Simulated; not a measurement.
# GeSb2Te4: a test of stability by relaxation, part 3 of 3

This session takes GeSb2Te4 and sets out to relax the cell, break the symmetry and see whether a relaxation comes back and disturb the structure and relax it again.

DFT LDA, scalar-relativistic, plane waves, PAW.

## 4. Changing settings: xc revpbe, ecutwfc left out

input.yaml reads:

```yaml
crystal:
  lattice:
    - [2.1090141322, 1.217639877, 12.8490079188]
    - [-2.1090141322, 1.217639877, 12.8490079188]
    - [0.0, -2.4352797539, 12.8490079188]
  atoms:
    - { symbol: Ge, position: [0.0, 0.0, 0.0] }
    - { symbol: Sb, position: [0.1415661036, 0.1415661036, 0.1415661036] }
    - { symbol: Sb, position: [0.8584338964, 0.8584338964, 0.8584338964] }
    - { symbol: Te, position: [0.4295074206, 0.4295074206, 0.4295074206] }
    - { symbol: Te, position: [0.5704925794, 0.5704925794, 0.5704925794] }
    - { symbol: Te, position: [0.2919297645, 0.2919297645, 0.2919297645] }
    - { symbol: Te, position: [0.7080702355, 0.7080702355, 0.7080702355] }
kpoints:
  mp_grid: { grid: [12, 12, 12] }
hamiltonian:
  xc: revpbe
scf:
  occupations: { method: gaussian, width: 0.1 }
output:
  forces: true
  eigenvalues: true
  stress: true
```

Command:

```sh
$ dft run input.yaml --threads 2 --pin off --max-ram 5120MiB --backend cpu --events-out ev --progress --plain --runs-dir out
```

Log, shortened:

```text
Warning: RAYON_NUM_THREADS=2 ignored (pool sized by the plan → 2); use --threads N
[...]
Pseudopotentials: kind: paw
Pseudopotential: Ge, paw, valence charge 14, recommended cutoff 420 eV (normal), Ge.paw
Pseudopotential: Sb, paw, valence charge 15, recommended cutoff 420 eV (normal), Sb.paw
Pseudopotential: Te, paw, valence charge 16, recommended cutoff 420 eV (normal), Te.paw
Functional definition: revPBE
[...]
Crystal: 7 atoms, lattice volume = 197.979 Å³
[...]
  atom   4  Te     0.00000000    -0.00000000    -0.06466326
  atom   5  Te     0.00000000     0.00000000     0.06466326
  atom   6  Te     0.00000000    -0.00000000    -0.02540033
  atom   7  Te     0.00000000     0.00000000     0.02540033
[...]
--- Stress (GPa, compression-positive) ---
        5.046855       0.000000       0.000000
        0.000000       5.046855       0.000000
        0.000000       0.000000       5.287308
  P = ⅓ Tr σ = 5.1270 GPa (51.270 kbar)
--- Band table (eV; the first three rows and the last of 189) ---
[...]
```

Wall time 34 s (2 threads of Intel Xeon 6975P-C (Granite Rapids), shared host); peak memory 1.7 GiB.

```
    run     ending   energy change  pressure (GPa)  gap (eV)  force (eV/Å)  cycles     time
 step 3  converged               -             0.0      0.00          0.00       -  3.8 min
variant  converged  not comparable             5.1      0.00          0.09       9     34 s
```

After a change of functional the difference of the totals has no physical meaning; the pressure goes from 0.0 to 5.1 GPa and the largest force goes from 0.00 to 0.09 eV/Å. At this fixed cell a higher pressure means that this functional prefers a larger volume than the reference.

## 5. The reference: the undisturbed cell on the scan's mesh

input.yaml reads:

```yaml
crystal:
  lattice:
    - [2.1090141322, 1.217639877, 12.8490079188]
    - [-2.1090141322, 1.217639877, 12.8490079188]
    - [0.0, -2.4352797539, 12.8490079188]
  atoms:
    - { symbol: Ge, position: [0.0, 0.0, 0.0] }
    - { symbol: Sb, position: [0.1415661036, 0.1415661036, 0.1415661036] }
    - { symbol: Sb, position: [0.8584338964, 0.8584338964, 0.8584338964] }
    - { symbol: Te, position: [0.4295074206, 0.4295074206, 0.4295074206] }
    - { symbol: Te, position: [0.5704925794, 0.5704925794, 0.5704925794] }
    - { symbol: Te, position: [0.2919297645, 0.2919297645, 0.2919297645] }
    - { symbol: Te, position: [0.7080702355, 0.7080702355, 0.7080702355] }
basis:
  ecutwfc: 420
kpoints:
  mp_grid: { grid: [12, 12, 12] }
hamiltonian:
  xc: lda
scf:
  occupations: { method: gaussian, width: 0.15 }
output:
  forces: true
  stress: true
  eigenvalues: true
```

Command:

```sh
$ dft run input.yaml --threads 2 --pin off --max-ram 5120MiB --backend cpu --events-out ev --progress --plain --runs-dir out
```

Log:

```text
Warning: RAYON_NUM_THREADS=2 ignored (pool sized by the plan → 2); use --threads N
basis.fft_grid_basis auto: the FFT boxes are laid along the combinations [[1, 0, -1], [0, 1, -1], [0, 0, 1]] of the cell's own vectors, 4.218, 4.218 and 13.078 Å long. The dense box has 30×30×90 points. Along the cell's own vectors, as sized, it would have 90×90×90, 9.00 times as many. Of the 12 symmetry operations that the crystal satisfies within crystal.symmetry.tolerance (time reversal apart; of a slab, those that keep its plane) the dense box along the cell's own vectors carries 12, and the one as laid loses 8 of those. basis.fft_grid_basis: typed keeps the cell's own vectors: state it where this run's energies or levels are differenced outside the engine with another run's, or held beside a run that keeps those vectors.
[... 8 set-up lines as earlier in the session ...]
Crystal: 7 atoms, lattice volume = 197.979 Å³
Basis set: ecut = 420 eV, 3841 PW (Γ), FFT grids on a1−a3, a2−a3, a3
Bands: 65, of which v1, the nominal top of the filled ones, is band 54 counted from 1 (53 counted from 0)
[... 1 set-up line as earlier in the session ...]
Space group: R-3m (ITA 166), of the structure as read, at distance tolerance 5.8e-5 Å
k-points: 189 of 1728
[... 13 set-up lines as earlier in the session ...]
SCF iter   1: F=—  HF=-44196.267202 eV  |F-HF|=—  |Δ(HF+E_count)|=         —  Δρ=5.71e-3  dr2=1.05e-1  ethr=1.77e-3  ⟨swp⟩=7.7  Hψ=49309  notcnv=0
preconditioner: auto → Kerker (q_TF=auto, 2.466 Å⁻¹)  [metal: Δε(μ)=0.015 eV  Ē_g=8.560 eV  σ=0.150 eV  W_gap=0.06  n_scr=52 (ndim 8)  ℏωp=16.3 eV  f_vac=0.005  D(μ)=2.11/eV (n_scr^D=4)]
SCF iter   2: F=—  HF=-44196.248632 eV  |F-HF|=—  |Δ(HF+E_count)|=   1.86e-2  Δρ=3.27e-3  dr2=3.61e-2  ethr=9.72e-5  ⟨swp⟩=1.2  Hψ=14221  notcnv=0
SCF iter   3: F=—  HF=-44196.242648 eV  |F-HF|=—  |Δ(HF+E_count)|=   5.98e-3  Δρ=6.86e-4  dr2=2.98e-3  ethr=3.34e-5  ⟨swp⟩=2.7  Hψ=20293  notcnv=0
SCF iter   4: F=—  HF=-44196.242029 eV  |F-HF|=—  |Δ(HF+E_count)|=   6.19e-4  Δρ=2.63e-4  dr2=7.50e-4  ethr=2.76e-6  ⟨swp⟩=2.0  Hψ=16772  notcnv=0
SCF iter   5: F=—  HF=-44196.241922 eV  |F-HF|=—  |Δ(HF+E_count)|=   1.06e-4  Δρ=1.30e-4  dr2=1.49e-4  ethr=6.95e-7  ⟨swp⟩=2.0  Hψ=16361  notcnv=0
SCF iter   6: F=—  HF=-44196.241897 eV  |F-HF|=—  |Δ(HF+E_count)|=   2.57e-5  Δρ=7.35e-5  dr2=3.95e-5  ethr=1.38e-7  ⟨swp⟩=2.0  Hψ=15597  notcnv=0
SCF iter   7: F=—  HF=-44196.241814 eV  |F-HF|=—  |Δ(HF+E_count)|=   8.26e-5  Δρ=2.25e-5  dr2=5.42e-6  ethr=3.66e-8  ⟨swp⟩=2.0  Hψ=14895  notcnv=0
SCF iter   8: F=—  HF=-44196.241813 eV  |F-HF|=—  |Δ(HF+E_count)|=   7.14e-7  Δρ=1.27e-5  dr2=4.09e-7  ethr=5.01e-9  ⟨swp⟩=2.6  Hψ=17634  notcnv=0
SCF iter   9: F=-44196.241813 eV  HF=-44196.241813 eV  |F-HF|=1.31e-8  |Δ(HF+E_count)|=   1.99e-7  Δρ=3.16e-6  dr2=2.69e-8  ethr=9.26e-11  ⟨swp⟩=11.1  Hψ=57389  notcnv=0
SCF 1 converged in 9 iterations: F = -44196.241813 eV  dr2 = 2.69e-8
SCF converged after 9 iterations
Free energy (F): -44196.241813 eV
Harris-Foulkes:  -44196.241813 eV  (|F-HF|=1.31e-8)
Internal energy: -44196.215737 eV  (E = F + TS)
E sigma→0 (E₀):  -44196.228775 eV
Entropy (-TS):   -0.026076 eV (-3.725 meV/atom)
Fermi energy:    10.243913 eV
--- Per-component energies (eV) ---
  E_band       = -1426.547138
  E_kinetic    = 1256.970744
  E_local      = -10011.864125  (includes V_loc(G=0)·N_el)
  E_nonlocal   = -69.393317
  E_hartree    = 5453.477805
  E_xc         = -848.849586
  E_vxc        = -682.176823  (∫ρ·V_xc dr)
  E_paw        = -28828.726831  (= ΣΔE_a)
  E_vpaw       = -2827.037363  (= ΣTr[D̂ρ^β])
  E_aug_tail   = -0.000502  (compensation charges beyond the density's cutoff)
  E_ewald      = -11153.570545
  E_core_change = 5.740618  (= ΣΔE_core)
  E_smearing   = -0.026076  (= −TS)
  E_closure    = -0.000000  (closes the sum)
  Σ components = -44196.241813   (vs F -44196.241813, Δ=0.00e0)
--- Forces (eV/Å), atoms counted from 1 ---
  atom   1  Ge     0.00000000     0.00000000    -0.00000000
  atom   2  Sb     0.00000000     0.00000000     0.01595661
  atom   3  Sb     0.00000000    -0.00000000    -0.01595661
  atom   4  Te     0.00000000    -0.00000000    -0.00374512
  atom   5  Te     0.00000000     0.00000000     0.00374512
  atom   6  Te     0.00000000     0.00000000     0.00538175
  atom   7  Te     0.00000000    -0.00000000    -0.00538175
  max |Σ_I F_I| component: 1.73e-18 eV/Å
--- Stress (GPa, compression-positive) ---
        0.010732       0.000000       0.000000
        0.000000       0.010732      -0.000000
        0.000000      -0.000000      -0.037222
  P = ⅓ Tr σ = -0.0053 GPa (-0.053 kbar)
--- Band table (eV; the first three rows and the last of 189) ---
  k-point 0: bands = ["-27.2148", "-27.2148", "-27.2085", "-27.2085", "-27.2085", "-27.2085", "-27.1904", "-27.1904", "-27.1904", "-27.1904", "-26.5506", "-26.5503", "-26.5476", "-26.5476", "-26.5461", "-26.5461", "-26.5321", "-26.5321", "-26.5319", "-26.5319", "-19.0283", "-19.0283", "-18.9855", "-18.9790", "-18.9790", "-18.9371", "-18.9353", "-18.9353", "-18.9071", "-18.9071", "-14.5000", "-14.5000", "-14.4928", "-14.4896", "-14.4896", "-3.5266", "-3.0361", "-2.3553", "-0.7679", "0.1439", "3.2524", "3.7330", "7.7790", "7.9483", "7.9483", "8.0132", "8.0132", "8.1251", "8.8294", "8.8294", "9.0037", "9.0037", "9.4725", "10.1536", "10.2689", "10.2689", "11.0376", "11.4678", "11.4678", "11.7079", "12.6822", "12.8922", "12.8922", "14.6366", "14.9118"]
  k-point 1: bands = ["-27.2147", "-27.2147", "-27.2085", "-27.2085", "-27.2085", "-27.2085", "-27.1904", "-27.1904", "-27.1902", "-27.1902", "-26.5506", "-26.5503", "-26.5477", "-26.5477", "-26.5462", "-26.5461", "-26.5321", "-26.5320", "-26.5319", "-26.5318", "-19.0281", "-19.0268", "-18.9847", "-18.9789", "-18.9780", "-18.9376", "-18.9358", "-18.9354", "-18.9091", "-18.9071", "-14.5002", "-14.4999", "-14.4927", "-14.4896", "-14.4894", "-3.4611", "-2.9796", "-2.2906", "-0.7414", "0.1783", "3.1532", "3.6524", "7.2679", "7.4126", "7.4743", "7.6912", "7.9283", "8.2157", "8.5611", "8.8656", "9.1007", "9.3333", "9.3913", "10.1093", "10.2272", "10.4582", "10.9203", "11.8279", "12.0487", "12.2941", "12.6366", "12.8631", "12.8778", "14.4392", "14.7069"]
  k-point 2: bands = ["-27.2145", "-27.2145", "-27.2086", "-27.2086", "-27.2086", "-27.2085", "-27.1903", "-27.1903", "-27.1899", "-27.1898", "-26.5504", "-26.5502", "-26.5478", "-26.5478", "-26.5465", "-26.5461", "-26.5321", "-26.5319", "-26.5316", "-26.5314", "-19.0275", "-19.0225", "-18.9834", "-18.9777", "-18.9751", "-18.9396", "-18.9373", "-18.9354", "-18.9148", "-18.9072", "-14.5010", "-14.4997", "-14.4924", "-14.4897", "-14.4891", "-3.2675", "-2.8129", "-2.1028", "-0.6681", "0.2568", "2.8665", "3.3758", "6.2250", "6.8363", "6.9613", "7.3136", "7.5017", "7.7253", "8.0145", "8.4649", "8.9005", "9.3155", "9.7805", "10.2797", "10.3252", "10.7572", "10.9913", "12.4063", "12.5189", "12.7916", "12.9144", "12.9964", "13.7899", "13.8917", "14.9433"]
  k-point 188: bands = ["-27.2148", "-27.2148", "-27.2085", "-27.2085", "-27.2085", "-27.2085", "-27.1904", "-27.1904", "-27.1904", "-27.1904", "-26.5506", "-26.5503", "-26.5476", "-26.5476", "-26.5461", "-26.5461", "-26.5321", "-26.5321", "-26.5319", "-26.5319", "-19.0283", "-19.0283", "-18.9855", "-18.9790", "-18.9790", "-18.9371", "-18.9353", "-18.9353", "-18.9071", "-18.9071", "-14.5000", "-14.5000", "-14.4929", "-14.4896", "-14.4896", "-3.3793", "-3.3226", "-1.9214", "-1.3729", "0.6973", "2.4885", "4.3978", "7.2503", "7.9557", "7.9557", "8.0099", "8.0099", "8.6363", "8.6958", "8.6958", "9.2659", "9.2659", "9.2757", "9.9771", "9.9771", "10.5185", "10.5651", "11.9632", "11.9632", "12.2368", "12.3069", "12.4707", "12.4707", "14.5771", "15.3060"]
```

Run time: 33 s. Hardware: 2 threads of Intel Xeon 6975P-C (Granite Rapids), shared host; peak memory 1.6 GiB.

The reference gives a free energy of -44196.2418 eV, pressure -0.01 GPa, largest force 0.016 eV/Å and gap on the mesh none (metal).

## 6. Breaking the symmetry

All atoms moved at random, sigma 0.02 Å a component, cell strained at random, sigma 0.01. Displacements in the unstrained cell, with the mean shift removed:

```
atom  ux (Å)  uy (Å)  uz (Å)
 Ge1  -0.002  -0.024  -0.012
 Sb2  -0.011  -0.005   0.038
 Sb3  -0.002   0.012   0.015
 Te4   0.020   0.014  -0.041
 Te5   0.023   0.014   0.012
 Te6  -0.005  -0.009  -0.025
 Te7  -0.023  -0.001   0.014
```

Strain (xx, yy, zz, yz, xz, xy; engineering shear): (-0.0152, 0.0167, 0.0026, -0.0087, -0.0182, 0.0021).

## 7. The disturbed cell, one point

input.yaml reads:

```yaml
crystal:
  lattice:
    - [1.9610674592, 1.1839697932, 12.8580447514]
    - [-2.1929366156, 1.179486964, 12.8965281738]
    - [-0.1198168221, -2.5320310894, 12.893261457]
  atoms:
    - { symbol: Ge, position: [-0.0041247159, -0.0030434303, 0.0061966046] }
    - { symbol: Sb, position: [0.1391726646, 0.1446154407, 0.1438474482] }
    - { symbol: Sb, position: [0.8600182955, 0.8608132271, 0.8556554525] }
    - { symbol: Te, position: [0.4350362481, 0.4255710155, 0.42471768] }
    - { symbol: Te, position: [0.5781579088, 0.5671668937, 0.5670707657] }
    - { symbol: Te, position: [0.2889620154, 0.2912064414, 0.2936782982] }
    - { symbol: Te, position: [0.7027775835, 0.7136704119, 0.7088337507] }
basis:
  ecutwfc: 420
kpoints:
  mp_grid: { grid: [12, 12, 12] }
hamiltonian:
  xc: lda
scf:
  occupations: { method: gaussian, width: 0.15 }
output:
  forces: true
  stress: true
  eigenvalues: true
```

Command:

```sh
$ dft run input.yaml --threads 2 --pin off --max-ram 5120MiB --backend cpu --events-out ev --progress --plain --runs-dir out
```

Log:

```text
Warning: RAYON_NUM_THREADS=2 ignored (pool sized by the plan → 2); use --threads N
basis.fft_grid_basis auto: the FFT boxes are laid along the combinations [[1, -1, 0], [0, 1, -1], [1, 0, 0]] of the cell's own vectors, 4.154, 4.251 and 13.061 Å long. The dense box has 30×30×90 points. Along the cell's own vectors, as sized, it would have 90×90×90, 9.00 times as many. basis.fft_grid_basis: typed keeps the cell's own vectors: state it where this run's energies or levels are differenced outside the engine with another run's, or held beside a run that keeps those vectors.
[... 8 set-up lines as earlier in the session ...]
Crystal: 7 atoms, lattice volume = 198.719 Å³
Basis set: ecut = 420 eV, 3849 PW (Γ), FFT grids on a1−a2, a2−a3, a1
Bands: 65, of which v1, the nominal top of the filled ones, is band 54 counted from 1 (53 counted from 0)
Symmetry: 1 space group operations
Space group: P1 (ITA 1), of the structure as read, at distance tolerance 5.8e-5 Å
k-points: 868 of 1728 (time reversal used)
[... 13 set-up lines as earlier in the session ...]
SCF iter   1: F=—  HF=-44196.208015 eV  |F-HF|=—  |Δ(HF+E_count)|=         —  Δρ=5.55e-3  dr2=6.53e-2  ethr=1.77e-3  ⟨swp⟩=7.7  Hψ=223744  notcnv=0
preconditioner: auto → Kerker (q_TF=auto, 2.465 Å⁻¹)  [metal: Δε(μ)=0.001 eV  Ē_g=8.532 eV  σ=0.150 eV  W_gap=0.00  n_scr=54 (ndim 8)  ℏωp=16.2 eV  f_vac=0.005  D(μ)=2.69/eV (n_scr^D=6)]
the mixing steps aren't corrected for partly filled atomic shells, since the memory limit or a GPU had no room for it. The iterations and, of several solutions, the one reached can differ
SCF iter   2: F=—  HF=-44196.190580 eV  |F-HF|=—  |Δ(HF+E_count)|=   1.74e-2  Δρ=3.21e-3  dr2=2.25e-2  ethr=6.05e-5  ⟨swp⟩=1.6  Hψ=66824  notcnv=0
SCF iter   3: F=—  HF=-44196.185310 eV  |F-HF|=—  |Δ(HF+E_count)|=   5.27e-3  Δρ=6.60e-4  dr2=1.91e-3  ethr=2.08e-5  ⟨swp⟩=2.7  Hψ=92066  notcnv=0
SCF iter   4: F=—  HF=-44196.184743 eV  |F-HF|=—  |Δ(HF+E_count)|=   5.67e-4  Δρ=2.51e-4  dr2=4.64e-4  ethr=1.77e-6  ⟨swp⟩=2.0  Hψ=90567  notcnv=0
SCF iter   5: F=—  HF=-44196.184641 eV  |F-HF|=—  |Δ(HF+E_count)|=   1.02e-4  Δρ=1.12e-4  dr2=9.50e-5  ethr=4.29e-7  ⟨swp⟩=2.0  Hψ=74906  notcnv=0
SCF iter   6: F=—  HF=-44196.184582 eV  |F-HF|=—  |Δ(HF+E_count)|=   5.92e-5  Δρ=6.08e-5  dr2=2.49e-5  ethr=8.80e-8  ⟨swp⟩=2.0  Hψ=74244  notcnv=0
SCF iter   7: F=—  HF=-44196.184579 eV  |F-HF|=—  |Δ(HF+E_count)|=   3.31e-6  Δρ=2.30e-5  dr2=4.29e-6  ethr=2.30e-8  ⟨swp⟩=2.0  Hψ=68433  notcnv=0
SCF iter   8: F=—  HF=-44196.184578 eV  |F-HF|=—  |Δ(HF+E_count)|=   6.14e-7  Δρ=1.16e-5  dr2=4.22e-7  ethr=3.97e-9  ⟨swp⟩=2.2  Hψ=79650  notcnv=0
```

Run time: 3 min. Hardware: 2 threads of Intel Xeon 6975P-C (Granite Rapids), shared host.

The run hit its time limit, so its numbers aren't used.

## 8. Breaking the symmetry

Cell sheared at random, sigma 0.01, atoms nudged by 0.01 Å. Displacements in the unstrained cell, with the mean shift removed:

```
atom  ux (Å)  uy (Å)  uz (Å)
 Ge1   0.003  -0.003   0.018
 Sb2  -0.007   0.001  -0.004
 Sb3   0.013   0.008  -0.002
 Te4  -0.007   0.005   0.003
 Te5  -0.006  -0.007   0.000
 Te6  -0.005  -0.002  -0.011
 Te7   0.011  -0.002  -0.004
```

Strain (xx, yy, zz, yz, xz, xy; engineering shear): (-0.0072, -0.0017, 0.0089, 0.0259, 0.0169, 0.0113).

## 9. The disturbed cell, one point

input.yaml reads:

```yaml
crystal:
  lattice:
    - [2.2090687043, 1.3935850523, 12.9969893205]
    - [-1.9784679855, 1.3698070875, 12.9613922394]
    - [0.0947080378, -2.2650945332, 12.9319694661]
  atoms:
    - { symbol: Ge, position: [0.0007589305, -0.0006455772, 0.0012631867] }
    - { symbol: Sb, position: [0.139838681, 0.1432900966, 0.1412611672] }
    - { symbol: Sb, position: [0.8624762047, 0.8565381572, 0.8561701394] }
    - { symbol: Te, position: [0.4285438227, 0.4319640123, 0.4282279337] }
    - { symbol: Te, position: [0.5680059287, 0.5710729199, 0.5723920643] }
    - { symbol: Te, position: [0.2901336032, 0.2925826552, 0.2922548648] }
    - { symbol: Te, position: [0.7102428293, 0.705197736, 0.708430644] }
basis:
  ecutwfc: 420
kpoints:
  mp_grid: { grid: [12, 12, 12] }
hamiltonian:
  xc: lda
scf:
  occupations: { method: gaussian, width: 0.15 }
output:
  forces: true
  stress: true
  eigenvalues: true
```

Command:

```sh
$ dft run input.yaml --threads 2 --pin off --max-ram 5120MiB --backend cpu --events-out ev --progress --plain --runs-dir out
```

Log:

```text
Warning: RAYON_NUM_THREADS=2 ignored (pool sized by the plan → 2); use --threads N
basis.fft_grid_basis auto: the FFT boxes are laid along the combinations [[1, -1, 0], [0, 1, -1], [0, 0, 1]] of the cell's own vectors, 4.188, 4.185 and 13.129 Å long. The dense box has 30×30×90 points. Along the cell's own vectors, as sized, it would have 90×90×90, 9.00 times as many. basis.fft_grid_basis: typed keeps the cell's own vectors: state it where this run's energies or levels are differenced outside the engine with another run's, or held beside a run that keeps those vectors.
[... 8 set-up lines as earlier in the session ...]
Crystal: 7 atoms, lattice volume = 197.913 Å³
Basis set: ecut = 420 eV, 3805 PW (Γ), FFT grids on a1−a2, a2−a3, a3
Bands: 65, of which v1, the nominal top of the filled ones, is band 54 counted from 1 (53 counted from 0)
[... 2 set-up lines as earlier in the session ...]
k-points: 868 of 1728 (time reversal used)
[... 13 set-up lines as earlier in the session ...]
SCF iter   1: F=—  HF=-44196.228381 eV  |F-HF|=—  |Δ(HF+E_count)|=         —  Δρ=5.68e-3  dr2=1.01e-1  ethr=1.77e-3  ⟨swp⟩=7.8  Hψ=224892  notcnv=0
preconditioner: auto → Kerker (q_TF=auto, 2.466 Å⁻¹)  [metal: Δε(μ)=0.003 eV  Ē_g=8.558 eV  σ=0.150 eV  W_gap=0.01  n_scr=54 (ndim 8)  ℏωp=16.3 eV  f_vac=0.005  D(μ)=2.48/eV (n_scr^D=6)]
the mixing steps aren't corrected for partly filled atomic shells, since the memory limit or a GPU had no room for it. The iterations and, of several solutions, the one reached can differ
SCF iter   2: F=—  HF=-44196.209551 eV  |F-HF|=—  |Δ(HF+E_count)|=   1.88e-2  Δρ=3.29e-3  dr2=3.47e-2  ethr=9.36e-5  ⟨swp⟩=1.3  Hψ=65391  notcnv=0
SCF iter   3: F=—  HF=-44196.203584 eV  |F-HF|=—  |Δ(HF+E_count)|=   5.97e-3  Δρ=7.23e-4  dr2=2.91e-3  ethr=3.22e-5  ⟨swp⟩=2.8  Hψ=93001  notcnv=0
SCF iter   4: F=—  HF=-44196.202931 eV  |F-HF|=—  |Δ(HF+E_count)|=   6.53e-4  Δρ=2.88e-4  dr2=7.83e-4  ethr=2.69e-6  ⟨swp⟩=3.0  Hψ=96573  notcnv=0
SCF iter   5: F=—  HF=-44196.202810 eV  |F-HF|=—  |Δ(HF+E_count)|=   1.21e-4  Δρ=1.33e-4  dr2=1.61e-4  ethr=7.25e-7  ⟨swp⟩=2.4  Hψ=82412  notcnv=0
SCF iter   6: F=—  HF=-44196.202777 eV  |F-HF|=—  |Δ(HF+E_count)|=   3.31e-5  Δρ=7.24e-5  dr2=4.10e-5  ethr=1.49e-7  ⟨swp⟩=2.0  Hψ=72183  notcnv=0
SCF iter   7: F=—  HF=-44196.202682 eV  |F-HF|=—  |Δ(HF+E_count)|=   9.48e-5  Δρ=2.43e-5  dr2=4.91e-6  ethr=3.80e-8  ⟨swp⟩=2.0  Hψ=67450  notcnv=0
Error: SIGTERM received: cancelled by the caller after 7 completed SCF iterations
```

Wall time 2.5 min (2 threads of Intel Xeon 6975P-C (Granite Rapids), shared host).

The run hit its time limit, so its numbers aren't used.

## 10. What came out

What follows sums up all 3 parts. Changes of volume or cell count from the first structure of part 1.

```
                                                                                quantity                                                                                            value
                                                             relaxed cell (conventional)                      a = 4.218 Å, b = 4.218 Å, c = 38.547 Å, α = 90.00°, β = 90.00°, γ = 120.00°
                                                                    space group (0.01 Å)                                                                                   R-3m (No. 166)
                                                                                  volume                                                                                    28.28 Å³/atom
                 formation energy (elements from runs with the same settings, not shown)                                                                                    -0.01 eV/atom
all atoms moved at random, sigma 0.02 A a component, cell strained at random, sigma 0.01                                                                                          timeout
                              cell sheared at random, sigma 0.01, atoms nudged by 0.01 A                                                                                          timeout
                           step 4, run with xc revpbe, ecutwfc left out (against step 3)  converged; the pressure goes from 0.0 to 5.1 GPa; the largest force goes from 0.00 to 0.09 eV/Å
```

What this shows: Relaxation lowered the volume by 7.3 %. Test of stability by relaxation, step 6: this part did not finish, so it gives no result. Test of stability by relaxation, step 8: this part did not finish, so it gives no result. The runs treat Sb, Te without spin-orbit coupling.
